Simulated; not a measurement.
# GeSb2Te4: optical response, part 2 of 2

The task, for GeSb2Te4: relax to small forces and stress, compute the optical spectrum, estimate band transport and compute the clamped-ion elastic constants.

DFT PBEsol, scalar-relativistic, plane waves, PAW. The steps go on from the part before.

## Step 3: Dielectric function

input.yaml

```yaml
crystal:
  lattice:
    - [2.1171578178, 1.222341636, 13.4699414459]
    - [-2.1171578178, 1.222341636, 13.4699414459]
    - [0.0, -2.444683272, 13.4699414459]
  atoms:
    - { symbol: Ge, position: [0.5704879857, 0.5704879857, 0.5704879857] }
    - { symbol: Sb, position: [0.4282622156, 0.4282622156, 0.4282622156] }
    - { symbol: Sb, position: [0.9969646255, 0.9969646255, 0.9969646255] }
    - { symbol: Te, position: [0.868815248, 0.868815248, 0.868815248] }
    - { symbol: Te, position: [0.1371958646, 0.1371958646, 0.1371958646] }
    - { symbol: Te, position: [0.7114048234, 0.7114048234, 0.7114048234] }
    - { symbol: Te, position: [0.2868682372, 0.2868682372, 0.2868682372] }
basis:
  ecutwfc: 420
kpoints:
  mp_grid: { grid: [12, 12, 12] }
hamiltonian:
  xc: pbesol
scf:
  occupations: { method: gaussian, width: 0.02 }
  n_extra_bands: 28
output:
  eigenvalues: true
  optics: { e_range: [0, 14], sigma: 0.1, nscf_kmesh: { grid: [18, 18, 18] } }
checkpoint:
  read: start.run
  write: ck
  compress: false
  write_wavefunctions: false
  write_every: 100000
```

The run is started by

```
$ dft run input.yaml --threads 4 --pin off --max-ram 12288MiB --backend cpu --events-out ev --progress --plain --runs-dir out
```

Log:

```text
Warning: checkpoint.read: basis.xc_grid differs: saved 2, current 1 (points along each axis for each point of the dense box; where the key is left out runs that use forces, runs that use the stress, dielectric runs by a finite field, finite-displacement phonons, runs of phonons.displacement_patterns under a GGA or a meta-GGA, phonons by method: dfpt, dielectric runs by the response, runs on support functions, runs on PAW files under a meta-GGA or a hybrid on one, runs at kind: all_electron or under a hybrid on a GGA, runs under a text's formulas of a gradient, and runs on PAW files that evaluate rPW86 or Becke's exchange or LYP's correlation can take a finer level, which can go by the root key accuracy; a number is taken as typed: the saved number, typed, holds this deck to the state's level, where the deck is accepted there); the SCF iterates at this deck's level from the saved density; a trajectory continued from that state goes on on another energy surface; basis.xc_grid: 2, typed and accepted, keeps it on the saved one
Warning: RAYON_NUM_THREADS=4 ignored (pool sized by the plan → 4); use --threads N
basis.fft_grid_basis auto: the FFT boxes are laid along the combinations [[1, 0, -1], [0, 1, -1], [0, 0, 1]] of the cell's own vectors, 4.234, 4.234 and 13.690 Å long. The dense box has 30×30×96 points. Along the cell's own vectors, as sized, it would have 96×96×96, 10.24 times as many. Of the 6 symmetry operations that the crystal satisfies within crystal.symmetry.tolerance (time reversal apart; of a slab, those that keep its plane) the dense box along the cell's own vectors carries 6, and the one as laid loses 4 of those. basis.fft_grid_basis: typed keeps the cell's own vectors: state it where this run's energies or levels are differenced outside the engine with another run's, or held beside a run that keeps those vectors.
scf.n_extra_bands = 28 over 54 filled bands (N_el = 108.0): the run solves 82 bands
Engine: dft, x86_64-unknown-linux-gnu
Pseudopotentials: kind: paw
Pseudopotential: Ge, paw, valence charge 14, recommended cutoff 420 eV (normal), Ge.paw
Pseudopotential: Sb, paw, valence charge 15, recommended cutoff 420 eV (normal), Sb.paw
Pseudopotential: Te, paw, valence charge 16, recommended cutoff 420 eV (normal), Te.paw
Functional definition: PBEsol
  exchange = pbesol_x
  correlation = pbesol_c
Crystal: 7 atoms, lattice volume = 209.152 Å³
Basis set: ecut = 420 eV, 4047 PW (Γ), FFT grids on a1−a3, a2−a3, a3
Bands: 82, of which v1, the nominal top of the filled ones, is band 54 counted from 1 (53 counted from 0)
Symmetry: 6 space group operations
Space group: R3m (ITA 160), of the structure as read, at distance tolerance 5.9e-5 Å
k-points: 189 of 1728 (time reversal used)
Non-local potential: Ge, projectors of the file, l = 0: 2, l = 1: 2, l = 2: 3, l = 3: 1
Non-local potential: Sb, projectors of the file, l = 0: 2, l = 1: 2, l = 2: 2, l = 3: 2
Non-local potential: Te, projectors of the file, l = 0: 2, l = 1: 2, l = 2: 2, l = 3: 2
PAW form: soft (Blöchl's): semilocal exchange-correlation on the pseudo side does not see the compensation charge
PAW frozen core: Ge, regenerated for the run's functional, and the local potential with it (the file was generated under x = pbe(κ = 0.804, μ = 0.2195149727645171), c = pbe(β = 0.06672455060314922))
PAW frozen core: Sb, regenerated for the run's functional, and the local potential with it (the file was generated under x = pbe(κ = 0.804, μ = 0.2195149727645171), c = pbe(β = 0.06672455060314922))
PAW frozen core: Te, regenerated for the run's functional, and the local potential with it (the file was generated under x = pbe(κ = 0.804, μ = 0.2195149727645171), c = pbe(β = 0.06672455060314922))
PAW one-centre angular grid: Ge, 590 points (default); XC on 64 Gauss nodes
PAW one-centre angular grid: Sb, 590 points (default); XC on 64 Gauss nodes
PAW one-centre angular grid: Te, 590 points (default); XC on 64 Gauss nodes
Initial density: read from a saved state, or passed on in memory by an earlier SCF of this step, an earlier step, the calling program or the single point that the run made first
Initial wavefunctions: pseudopotential atomic-orbital guess
Functional: x = pbesol(κ = 0.804, μ = 0.12345679012345678), c = pbesol(β = 0.046)
iter 1 solved again at ethr=2.21e-7 eV; its pass at ethr=3.10e-3 eV (dr2=2.39e-4 eV) is discarded
SCF iter   1: F=—  HF=-44676.451908 eV  |F-HF|=—  |Δ(HF+E_count)|=         —  Δρ=1.68e-6  dr2=5.54e-9  ethr=2.21e-7  ⟨swp⟩=11.5  Hψ=124831  notcnv=0  defer=171
eigensolver tolerance schedule: the retry pair's looser diagonalisation over-reported the residual by 43132.12 of it (diagonalisation noise at an unbounded share of the residual, at the tolerance the schedule requests for it); recorded, not acted on — ethr = c·dr2/N_el stays at c = 1.0e-1
preconditioner: auto → Resta (q_TF=auto, 2.444 Å⁻¹)  ε∞=2.7  [insulator: Δε(μ)=0.183 eV  Ē_g=12.032 eV  σ=0.020 eV  W_gap=1.00  n_scr=58 (ndim 8)  ℏωp=15.8 eV  f_vac=0.006  D(μ)=0.00/eV (n_scr^D=0)  ε∞_Penn≈2.7]
SCF iter   2: F=—  HF=-44676.451843 eV  |F-HF|=—  |Δ(HF+E_count)|=   6.50e-5  Δρ=1.17e-6  dr2=2.38e-9  ethr=5.13e-12  ⟨swp⟩=3.9  Hψ=39108  notcnv=0  defer=125
SCF iter   3: F=—  HF=-44676.451843 eV  |F-HF|=—  |Δ(HF+E_count)|=  9.09e-10  Δρ=6.54e-7  dr2=7.83e-10  ethr=2.21e-12  ⟨swp⟩=2.0  Hψ=15598  notcnv=0  defer=123
SCF iter   4: F=—  HF=-44676.451843 eV  |F-HF|=—  |Δ(HF+E_count)|=  3.20e-10  Δρ=3.59e-7  dr2=2.42e-10  ethr=1.00e-12  ⟨swp⟩=2.0  Hψ=16454  notcnv=0  defer=122
SCF iter   5: F=—  HF=-44676.451843 eV  |F-HF|=—  |Δ(HF+E_count)|=  6.55e-11  Δρ=2.50e-7  dr2=1.20e-10  ethr=1.00e-12  ⟨swp⟩=1.0  Hψ=13061  notcnv=0  defer=122
SCF iter   6: F=—  HF=-44676.451843 eV  |F-HF|=—  |Δ(HF+E_count)|=  4.37e-11  Δρ=1.57e-7  dr2=4.98e-11  ethr=1.00e-12  ⟨swp⟩=1.0  Hψ=13064  notcnv=0  defer=122
SCF iter   7: F=—  HF=-44676.451843 eV  |F-HF|=—  |Δ(HF+E_count)|=    0.00e0  Δρ=1.09e-7  dr2=2.36e-11  ethr=1.00e-12  ⟨swp⟩=1.0  Hψ=13078  notcnv=0  defer=122
iter 8 did not close the SCF: its close was put off for the readings that it lacked (scf_convergence_deferred on its scf_iter line)
SCF iter   8: F=-44676.451843 eV  HF=-44676.451843 eV  |F-HF|=1.46e-11  |Δ(HF+E_count)|=  7.28e-12  Δρ=6.60e-8  dr2=8.71e-12  ethr=1.00e-12  ⟨swp⟩=1.0  Hψ=13044  notcnv=0  defer=122
iter 9 did not close the SCF: its close was put off for the readings that it lacked (scf_convergence_deferred on its scf_iter line)
SCF iter   9: F=-44676.451843 eV  HF=-44676.451843 eV  |F-HF|=0.00e0  |Δ(HF+E_count)|=  7.28e-12  Δρ=2.60e-8  dr2=1.36e-12  ethr=1.00e-12  ⟨swp⟩=1.0  Hψ=13074  notcnv=0  defer=122
iter 10 did not close the SCF: its close was put off for the readings that it lacked (scf_convergence_deferred on its scf_iter line)
SCF iter  10: F=-44676.451843 eV  HF=-44676.451843 eV  |F-HF|=1.46e-11  |Δ(HF+E_count)|=    0.00e0  Δρ=5.97e-10  dr2=5.12e-16  ethr=1.00e-12  ⟨swp⟩=1.1  Hψ=13055  notcnv=0  defer=122
iter 11 did not close the SCF: its close was put off for the readings that it lacked (scf_convergence_deferred on its scf_iter line)
SCF iter  11: F=-44676.451843 eV  HF=-44676.451843 eV  |F-HF|=1.46e-11  |Δ(HF+E_count)|=    0.00e0  Δρ=1.01e-9  dr2=2.95e-15  ethr=1.00e-12  ⟨swp⟩=1.1  Hψ=13061  notcnv=0  defer=122  recentre
SCF iter  12: F=-44676.451843 eV  HF=-44676.451843 eV  |F-HF|=1.46e-11  |Δ(HF+E_count)|=    0.00e0  Δρ=4.61e-10  dr2=7.64e-16  ethr=1.00e-12  ⟨swp⟩=7.2  Hψ=59651  notcnv=0
SCF 1 converged in 12 iterations: F = -44676.451843 eV  dr2 = 7.64e-16
NSCF: frozen V_eff on 580 k-points
Optics k sum: 0 of 580 k-points
[...]
WARN: the run was ended behind the SCF: a stop after 196 completed k-points of the solves for the bands left out of the optical sum. The result of record stands; what else was asked for is given out only as far as it was finished by then, or is formed of that. The run will not end as completed
SCF converged after 12 iterations
Free energy (F): -44676.451843 eV
Harris-Foulkes:  -44676.451843 eV  (|F-HF|=1.46e-11)
Internal energy: -44676.451843 eV  (E = F + TS)
E sigma→0 (E₀):  -44676.451843 eV
Fermi energy:    9.800393 eV
--- Per-component energies (eV) ---
  E_band       = -1489.851975
  E_kinetic    = 1247.400410
  E_local      = -10424.724785  (includes V_loc(G=0)·N_el)
  E_nonlocal   = -89.161629
  E_hartree    = 5630.192549
  E_xc         = -844.085751
  E_vxc        = -675.147021  (∫ρ·V_xc dr)
  E_paw        = -29309.723435  (= ΣΔE_a)
  E_vpaw       = -2808.603572  (= ΣTr[D̂ρ^β])
  E_aug_tail   = -0.000474  (compensation charges beyond the density's cutoff)
  E_ewald      = -10889.429638
  E_core_change = 3.080911  (= ΣΔE_core)
  E_smearing   = -0.000000  (= −TS)
  E_closure    = -0.000000  (closes the sum)
  Σ components = -44676.451843   (vs F -44676.451843, Δ=0.00e0)
--- Band table (eV; the first three rows and the last of 189) ---
  k-point 0: bands = ["-27.4936", "-27.4936", "-27.4932", "-27.4893", "-27.4893", "-27.4507", "-27.4507", "-27.4492", "-27.4459", "-27.4459", "-27.3018", "-27.2933", "-27.2933", "-27.2611", "-27.2611", "-27.1292", "-27.1292", "-27.1104", "-27.1104", "-27.1036", "-19.9219", "-19.9219", "-19.9216", "-19.9183", "-19.9183", "-19.9008", "-19.9008", "-19.8984", "-19.8962", "-19.8962", "-15.0623", "-15.0623", "-15.0522", "-15.0522", "-15.0500", "-3.8264", "-3.2633", "-2.8759", "-1.8470", "0.3926", "2.3034", "3.2411", "7.0733", "7.5127", "7.5127", "7.5702", "7.6722", "7.6722", "8.1611", "8.1611", "8.2371", "8.2371", "8.7315", "9.5414", "10.0751", "10.0751", "10.3003", "10.7917", "10.7917", "11.0563", "11.8989", "12.0890", "12.0890", "13.8173", "14.8607", "14.9288", "14.9288", "15.4906", "15.4906", "15.9161", "16.5914", "16.5914", "16.6704", "16.9253", "17.3391", "17.5577", "17.5577", "17.7226", "17.9180", "17.9180", "19.2697", "19.5339"]
  k-point 1: bands = ["-27.4937", "-27.4936", "-27.4931", "-27.4893", "-27.4892", "-27.4508", "-27.4507", "-27.4491", "-27.4459", "-27.4458", "-27.3017", "-27.2933", "-27.2933", "-27.2610", "-27.2609", "-27.1292", "-27.1291", "-27.1104", "-27.1104", "-27.1035", "-19.9221", "-19.9217", "-19.9214", "-19.9184", "-19.9182", "-19.9010", "-19.9005", "-19.8982", "-19.8963", "-19.8961", "-15.0624", "-15.0621", "-15.0523", "-15.0522", "-15.0499", "-3.7610", "-3.2054", "-2.8153", "-1.8106", "0.4206", "2.2183", "3.1616", "6.6687", "6.8540", "7.0854", "7.2540", "7.5706", "7.6694", "7.9401", "7.9727", "8.4608", "8.4691", "8.9114", "9.6295", "10.0087", "10.0446", "10.3735", "11.0934", "11.1061", "11.5364", "11.8796", "12.1224", "12.2873", "13.8231", "14.3132", "14.9752", "15.1663", "15.3977", "15.6455", "15.7392", "16.3013", "16.8320", "17.0180", "17.1035", "17.4764", "17.7509", "17.8368", "18.1672", "18.1896", "18.6346", "18.7365", "18.9908"]
  k-point 2: bands = ["-27.4937", "-27.4936", "-27.4930", "-27.4893", "-27.4889", "-27.4509", "-27.4507", "-27.4489", "-27.4459", "-27.4455", "-27.3015", "-27.2935", "-27.2933", "-27.2610", "-27.2606", "-27.1292", "-27.1288", "-27.1106", "-27.1104", "-27.1033", "-19.9229", "-19.9212", "-19.9208", "-19.9186", "-19.9178", "-19.9016", "-19.8999", "-19.8977", "-19.8965", "-19.8959", "-15.0630", "-15.0617", "-15.0525", "-15.0521", "-15.0496", "-3.5672", "-3.0340", "-2.6400", "-1.7087", "0.4807", "1.9586", "2.8927", "5.7509", "6.2633", "6.5176", "6.8214", "6.8459", "7.1485", "7.8671", "7.9146", "8.1048", "8.4049", "9.1047", "9.4072", "10.2594", "10.3960", "10.5848", "11.5095", "11.5567", "11.8617", "12.3137", "12.3804", "13.0044", "13.4166", "14.3369", "14.9086", "15.2841", "15.3451", "15.6745", "15.9428", "16.3611", "16.7995", "17.3310", "17.5045", "17.8052", "18.4682", "18.6175", "18.7828", "18.9251", "19.0977", "19.2152", "19.4869"]
  k-point 188: bands = ["-27.4936", "-27.4936", "-27.4932", "-27.4893", "-27.4893", "-27.4507", "-27.4507", "-27.4492", "-27.4459", "-27.4459", "-27.3018", "-27.2933", "-27.2933", "-27.2611", "-27.2611", "-27.1293", "-27.1293", "-27.1104", "-27.1104", "-27.1036", "-19.9219", "-19.9219", "-19.9216", "-19.9183", "-19.9183", "-19.9008", "-19.9008", "-19.8984", "-19.8962", "-19.8962", "-15.0623", "-15.0623", "-15.0522", "-15.0522", "-15.0500", "-3.7640", "-3.4829", "-2.4357", "-2.2143", "0.7462", "1.7166", "3.6705", "6.6310", "7.5123", "7.5123", "7.6903", "7.6903", "8.0252", "8.0252", "8.0886", "8.3898", "8.3898", "8.5059", "9.6377", "9.8909", "9.8909", "10.1906", "11.1206", "11.1284", "11.1284", "11.8567", "11.8567", "11.9145", "13.9017", "14.7973", "14.7973", "14.9207", "15.1659", "16.0325", "16.0325", "16.3933", "16.3933", "16.6740", "17.3348", "17.3348", "17.4309", "17.7691", "17.7691", "17.8730", "18.1430", "19.2790", "19.4580"]
Error: SIGTERM received: cancelled by the caller after 196 completed k-points of the solves for the bands left out of the optical sum, in an analysis behind the self-consistent cycle: that cycle's result was reported, and what else the deck asks for behind it is given out only as far as it was finished by then, or is formed of that: a resume of the run directory makes the rest
```

Wall time 21 min (4 threads of Intel Xeon 6975P-C (Granite Rapids), shared host).

The SCF converged, but the job hit its time limit in the analysis after it, so its record is incomplete and it isn't used below.

## Step 4: States by energy, for transport

input.yaml: that of step 3 with these lines changed.

```diff
@@ -21,6 +21,5 @@
   occupations: { method: gaussian, width: 0.02 }
-  n_extra_bands: 28
 output:
   eigenvalues: true
-  optics: { e_range: [0, 14], sigma: 0.1, nscf_kmesh: { grid: [18, 18, 18] } }
+  states_by_energy: {}
 checkpoint:
```

The run is started by

```
$ dft run input.yaml --threads 4 --pin off --max-ram 12288MiB --backend cpu --events-out ev --progress --plain --runs-dir out
```

Log:

```text
Warning: checkpoint.read: basis.xc_grid differs: saved 2, current 1 (points along each axis for each point of the dense box; where the key is left out runs that use forces, runs that use the stress, dielectric runs by a finite field, finite-displacement phonons, runs of phonons.displacement_patterns under a GGA or a meta-GGA, phonons by method: dfpt, dielectric runs by the response, runs on support functions, runs on PAW files under a meta-GGA or a hybrid on one, runs at kind: all_electron or under a hybrid on a GGA, runs under a text's formulas of a gradient, and runs on PAW files that evaluate rPW86 or Becke's exchange or LYP's correlation can take a finer level, which can go by the root key accuracy; a number is taken as typed: the saved number, typed, holds this deck to the state's level, where the deck is accepted there); the SCF iterates at this deck's level from the saved density; a trajectory continued from that state goes on on another energy surface; basis.xc_grid: 2, typed and accepted, keeps it on the saved one
Warning: RAYON_NUM_THREADS=4 ignored (pool sized by the plan → 4); use --threads N
basis.fft_grid_basis auto: the FFT boxes are laid along the combinations [[1, 0, -1], [0, 1, -1], [0, 0, 1]] of the cell's own vectors, 4.234, 4.234 and 13.690 Å long. The dense box has 30×30×96 points. Along the cell's own vectors, as sized, it would have 96×96×96, 10.24 times as many. Of the 6 symmetry operations that the crystal satisfies within crystal.symmetry.tolerance (time reversal apart; of a slab, those that keep its plane) the dense box along the cell's own vectors carries 6, and the one as laid loses 4 of those. basis.fft_grid_basis: typed keeps the cell's own vectors: state it where this run's energies or levels are differenced outside the engine with another run's, or held beside a run that keeps those vectors.
[... 8 set-up lines as earlier in the session ...]
Crystal: 7 atoms, lattice volume = 209.152 Å³
Basis set: ecut = 420 eV, 4047 PW (Γ), FFT grids on a1−a3, a2−a3, a3
Bands: 65, of which v1, the nominal top of the filled ones, is band 54 counted from 1 (53 counted from 0)
[... 2 set-up lines as earlier in the session ...]
k-points: 189 of 1728 (time reversal used)
[... 13 set-up lines as earlier in the session ...]
iter 1 solved again at ethr=4.56e-7 eV; its pass at ethr=3.10e-3 eV (dr2=4.92e-4 eV) is discarded
SCF iter   1: F=—  HF=-44676.451908 eV  |F-HF|=—  |Δ(HF+E_count)|=         —  Δρ=3.01e-6  dr2=8.69e-9  ethr=4.56e-7  ⟨swp⟩=3.3  Hψ=78203  notcnv=0
eigensolver tolerance schedule: the retry pair's looser diagonalisation over-reported the residual by 56620.29 of it (diagonalisation noise at an unbounded share of the residual, at the tolerance the schedule requests for it); recorded, not acted on — ethr = c·dr2/N_el stays at c = 1.0e-1
preconditioner: auto → Resta (q_TF=auto, 2.444 Å⁻¹)  ε∞=4.6  [insulator: Δε(μ)=0.183 eV  Ē_g=8.386 eV  σ=0.020 eV  W_gap=1.00  n_scr=58 (ndim 8)  ℏωp=15.8 eV  f_vac=0.006  D(μ)=0.00/eV (n_scr^D=0)  ε∞_Penn≈4.6]
SCF iter   2: F=—  HF=-44676.451843 eV  |F-HF|=—  |Δ(HF+E_count)|=   6.42e-5  Δρ=1.90e-6  dr2=3.61e-9  ethr=8.05e-12  ⟨swp⟩=4.0  Hψ=35814  notcnv=0
iter 3 did not close the SCF: its close was put off for the readings that it lacked (scf_convergence_deferred on its scf_iter line)
SCF iter   3: F=-44676.451843 eV  HF=-44676.451843 eV  |F-HF|=1.95e-9  |Δ(HF+E_count)|=   2.71e-9  Δρ=1.11e-6  dr2=1.20e-9  ethr=3.34e-12  ⟨swp⟩=2.0  Hψ=16443  notcnv=0
iter 4 did not close the SCF: its close was put off for the readings that it lacked (scf_convergence_deferred on its scf_iter line)
SCF iter   4: F=-44676.451843 eV  HF=-44676.451843 eV  |F-HF|=5.38e-10  |Δ(HF+E_count)|=  7.49e-10  Δρ=6.45e-7  dr2=3.96e-10  ethr=1.11e-12  ⟨swp⟩=2.0  Hψ=15162  notcnv=0
iter 5 did not close the SCF: its close was put off for the readings that it lacked (scf_convergence_deferred on its scf_iter line)
SCF iter   5: F=-44676.451843 eV  HF=-44676.451843 eV  |F-HF|=1.96e-10  |Δ(HF+E_count)|=  1.82e-10  Δρ=4.08e-7  dr2=1.63e-10  ethr=1.00e-12  ⟨swp⟩=1.0  Hψ=12285  notcnv=0
iter 6 did not close the SCF: its close was put off for the readings that it lacked (scf_convergence_deferred on its scf_iter line)
SCF iter   6: F=-44676.451843 eV  HF=-44676.451843 eV  |F-HF|=8.73e-11  |Δ(HF+E_count)|=  6.55e-11  Δρ=2.86e-7  dr2=7.87e-11  ethr=1.00e-12  ⟨swp⟩=1.0  Hψ=12285  notcnv=0
SCF iter   7: F=-44676.451843 eV  HF=-44676.451843 eV  |F-HF|=5.82e-11  |Δ(HF+E_count)|=  1.46e-11  Δρ=1.77e-7  dr2=3.06e-11  ethr=1.00e-12  ⟨swp⟩=1.0  Hψ=25390  notcnv=0
SCF 1 converged in 7 iterations: F = -44676.451843 eV  dr2 = 3.06e-11
NSCF: frozen V_eff on 8 k-points
```

It took 16 min on 4 threads of Intel Xeon 6975P-C (Granite Rapids), shared host.

The run hit its time limit, so its numbers aren't used.

## Step 5: The clamped-ion tensor

input.yaml: that of step 4 with these lines changed.

```diff
@@ -22,9 +22,7 @@
 output:
+  forces: true
+  stress: true
   eigenvalues: true
-  states_by_energy: {}
-checkpoint:
-  read: start.run
-  write: ck
-  compress: false
-  write_wavefunctions: false
-  write_every: 100000
+elastic:
+  mode: clamped_ion
+  stencil: two_point
```

The run is started by

```
$ dft run input.yaml --threads 4 --pin off --max-ram 12288MiB --backend cpu --events-out ev --progress --plain --runs-dir out
```

Log (excerpt; [...] marks lines left out):

```text
Warning: RAYON_NUM_THREADS=4 ignored (pool sized by the plan → 4); use --threads N
[...]
[... 5 set-up lines as earlier in the session ...]
[...]
Crystal: 7 atoms, lattice volume = 209.152 Å³
Basis set: ecut = 420 eV, 4047 PW (Γ), exchange–correlation on 192×192×192 points (8 copies of the dense FFT grid, shifted against one another)
Bands: 65, of which v1, the nominal top of the filled ones, is band 54 counted from 1 (53 counted from 0)
[... 2 set-up lines as earlier in the session ...]
k-points: 189 of 1728 (time reversal used)
[...]
  mechanically stable: yes (min eigenvalue of sym C = 18.16 GPa)
  strain η (Voigt 11):  stress-route row diagonal C_11 = 97.24 GPa, energy-path curvature d²(F+E_count+ΔE)/dδ²/Ω₀ = 97.30 GPa
         δ    σ_11 (GPa)             F (eV)   n_scf  n_hpsi   n_pw
    -2.000e-3      -0.1950      -44676.4515980      10  556225   4111
     2.000e-3       0.1940      -44676.4515939       8  439612   4134
  strain η (Voigt 33):  stress-route row diagonal C_33 = 85.28 GPa, energy-path curvature d²(F+E_count+ΔE)/dδ²/Ω₀ = 85.28 GPa
         δ    σ_33 (GPa)             F (eV)   n_scf  n_hpsi   n_pw
    -2.000e-3      -0.1718      -44676.4516233      10  222800   4103
     2.000e-3       0.1693      -44676.4516262       7  155428   4128
  strain η (Voigt 23):  stress-route row diagonal C_44 = 61.51 GPa, energy-path curvature d²(F+E_count+ΔE)/dδ²/Ω₀ = 61.53 GPa
         δ    σ_23 (GPa)             F (eV)   n_scf  n_hpsi   n_pw
    -2.000e-3      -0.1227      -44676.4516883       8  531774   4115
     2.000e-3       0.1233      -44676.4516874       6  380707   4115
```

Run time: 8.4 min. Hardware: 4 threads of Intel Xeon 6975P-C (Granite Rapids), shared host; peak memory 5.1 GiB.

Young's modulus by Cartesian direction:

```tsv
direction	E (GPa)
(1, 0, 0)	59
(0, 1, 0)	59
(0, 0, 1)	55
(1, 1, 0)	59
(1, 0, 1)	84
(0, 1, 1)	60
(1, 1, 1)	125
```

## Step 6: Summary of results

This closing draws on all 2 parts.

| quantity | value |
| --- | --- |
| C11, C12, C44 (clamped-ion) | 97, 25, 62 GPa |
| C33, C13, C66 (clamped-ion) | 85, 43, 36 GPa |
| B, G, E (Hill) (clamped-ion) | 56, 35, 87 GPa |
| Poisson ratio (clamped-ion) | 0.24 |

**Reading.** 2 runs did not end normally (timeout), so the aim is met only in part. With the atoms clamped, the diagonal constants are upper bounds for a structure at a true minimum. Spin-orbit coupling is left out, which matters for the bands of Sb, Te.

The cell is layered and no dispersion term is used, so the spacing and stiffness across the layers are uncertain.
